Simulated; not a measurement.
**Molecular dynamics of AlW$_{6}$O$_{18}$**

Input:

```yaml
accuracy: low
crystal:
  lattice:
    - [7.510976, 0.0, 0.0]
    - [-3.755488, 6.504696, 0.0]
    - [0.0, 0.0, 7.711759]
  atoms:
    - { symbol: W, position: [0.53107712, 0.54357991, 0.23984565] }
    - { symbol: W, position: [0.53049495, 0.5451897, 0.7686443] }
    - { symbol: W, position: [0.00454174, 0.50176292, 0.76229269] }
    - { symbol: W, position: [0.48620018, 0.0218735, 0.25157326] }
    - { symbol: W, position: [0.48614125, 0.02114909, 0.73805334] }
    - { symbol: W, position: [0.00457566, 0.50134451, 0.26107814] }
    - { symbol: O, position: [0.54552072, 0.52592472, 0.50569114] }
    - { symbol: O, position: [0.47484648, 0.45016623, 0.00489366] }
    - { symbol: O, position: [0.79347199, 0.57535717, 0.22985762] }
    - { symbol: O, position: [0.79323167, 0.57524958, 0.78394832] }
    - { symbol: O, position: [0.38134, 0.19259285, 0.68339388] }
    - { symbol: O, position: [0.38629095, 0.19565614, 0.32041959] }
    - { symbol: O, position: [0.76520829, 0.22301009, 0.25645908] }
    - { symbol: O, position: [0.76362048, 0.22397653, 0.75136955] }
    - { symbol: O, position: [0.51075845, -0.04361167, 0.50564451] }
    - { symbol: O, position: [0.48541218, 0.01128917, 0.0051213] }
    - { symbol: O, position: [0.21324895, 0.77803623, 0.25461317] }
    - { symbol: O, position: [0.21327184, 0.77822599, 0.75394584] }
    - { symbol: O, position: [0.0411455, 0.47363899, 0.0048469] }
    - { symbol: O, position: [0.57933849, 0.79721876, 0.78745859] }
    - { symbol: O, position: [0.57665593, 0.79565173, 0.22350599] }
    - { symbol: O, position: [-0.00494053, 0.49394781, 0.50584809] }
    - { symbol: O, position: [0.22080328, 0.40618449, 0.30883531] }
    - { symbol: O, position: [0.2212795, 0.40727649, 0.7025628] }
    - { symbol: Al, position: [0.28431804, 0.29868246, 0.50414207] }
magnetization:
  spin_polarized: true
basis:
  ecutwfc: 420.0
kpoints:
  mp_grid: { grid: [2, 2, 1] }
hamiltonian:
  xc: pbe
  dispersion: d3bj
  pseudopotentials: { kind: paw, paw: { folder: soft_1 } }
scf:
  occupations: { method: fermi_dirac, width: 0.02 }
  lower_state_search: "off"
md:
  timestep: 1
  n_steps: 150
  ensemble: nve
  temperature: 3000.0
  initial_velocities: maxwell_boltzmann
  seed: 209395
```

Launched with:

```bash
$ dft run input.yaml --threads 2 --pin off --max-ram 5120MiB --backend cpu --events-out ev --progress --plain --runs-dir out
```

It starts from a relaxed structure.

Output, in part (warnings, step lines):

```
WARN: dispersion: an atom stands within reach of a switch of its C6 between two reference coordination numbers of its element: through that C6 alone, e_disp changes by 0.025 eV or more while the distances to its neighbours run over a stretch of 0.05 Å that contains this geometry (sites counted from …
md step     0: t =     0.00 fs  T =  3000.0 K  F+E_penalty+E_count = -73079.21541092 eV  E_kin = 9.306720 eV  conserved = -73069.90869099 eV  (17 SCF iters)
[... lines left out ...]
```

The steps, from the saved trajectory:

| time (fs) | T (K) | potential energy less start (eV) | conserved less start (meV/atom) |
| --- | --- | --- | --- |
| 0 | 3000 | 0.000 | 0.00 |
| 5 | 2539 | 1.435 | 0.19 |
| 10 | 1686 | 4.087 | 0.48 |
| 15 | 1237 | 5.480 | 0.45 |
| 20 | 1161 | 5.713 | 0.28 |
| 25 | 1044 | 6.077 | 0.38 |
| 30 | 1127 | 5.820 | 0.42 |
| 35 | 1484 | 4.708 | 0.25 |
| 40 | 1667 | 4.143 | 0.27 |
| 45 | 1658 | 4.171 | 0.32 |
| 50 | 1546 | 4.516 | 0.29 |
| 55 | 1303 | 5.274 | 0.37 |
| 60 | 1112 | 5.867 | 0.41 |
| 65 | 1130 | 5.811 | 0.40 |
| 70 | 1267 | 5.384 | 0.31 |
| 75 | 1313 | 5.241 | 0.31 |
| 80 | 1259 | 5.411 | 0.38 |
| 85 | 1296 | 5.295 | 0.38 |
| 90 | 1407 | 4.949 | 0.34 |
| 95 | 1505 | 4.646 | 0.30 |
| 100 | 1495 | 4.678 | 0.33 |
| 105 | 1484 | 4.712 | 0.34 |
| 110 | 1492 | 4.686 | 0.30 |
| 115 | 1444 | 4.836 | 0.35 |
| 120 | 1441 | 4.845 | 0.30 |
| 125 | 1335 | 5.173 | 0.36 |
| 130 | 1284 | 5.333 | 0.37 |
| 135 | 1299 | 5.283 | 0.30 |
| 140 | 1296 | 5.298 | 0.46 |
| 145 | 1585 | 4.396 | 0.29 |
| 150 | 1774 | 3.810 | 0.22 |

The run went to its last step. The conserved energy stayed within 0.52 meV per atom of its start (net change 0.22 meV per atom), so the integration is sound. Over the second half the temperature averaged 0.47 of the 3000 K drawn at the start: a run that starts near a minimum puts about half its kinetic energy into the potential. A run of 0.15 ps of so small a system gives no equilibrium averages. Limits of this set-up: coarse k mesh, a small cell, in which the defect meets its images, a typed lattice constant that wasn't relaxed here, low accuracy level.

Mean squared displacements from the first frame to the last, about the centre of mass: W 0.04 Å², O 0.11 Å², Al 0.03 Å².

Last frame:

```xyz
25
Lattice="7.5110 0.0000 0.0000 -3.7555 6.5047 0.0000 0.0000 0.0000 7.7118" Properties=species:S:1:pos:R:3
W 2.014 3.722 1.990
W 1.900 3.387 6.182
W -1.919 3.274 5.804
W 3.534 0.172 1.873
W 3.593 0.102 5.488
W -1.746 3.174 1.928
O 1.815 3.609 3.981
O 1.805 2.768 0.292
O 3.706 3.746 2.097
O 3.711 3.826 6.345
O 2.190 1.283 5.158
O 2.264 1.200 2.796
O 4.781 1.638 1.907
O 4.854 1.548 5.849
O 4.424 -0.280 3.840
O 3.456 0.375 0.111
O -0.970 5.014 1.909
O -1.415 5.126 5.731
O -1.648 3.140 0.034
O 1.156 4.980 6.236
O 1.759 5.338 1.285
O -1.880 3.430 3.877
O -0.065 2.354 2.124
O -0.064 2.466 5.507
Al 0.917 2.063 3.795
```

Run time: 31 min on 2 threads of Intel(R) Xeon(R) Processor @ 2.50GHz (Skylake/Cascade Lake), on a shared host, peak memory 0.99 GiB.
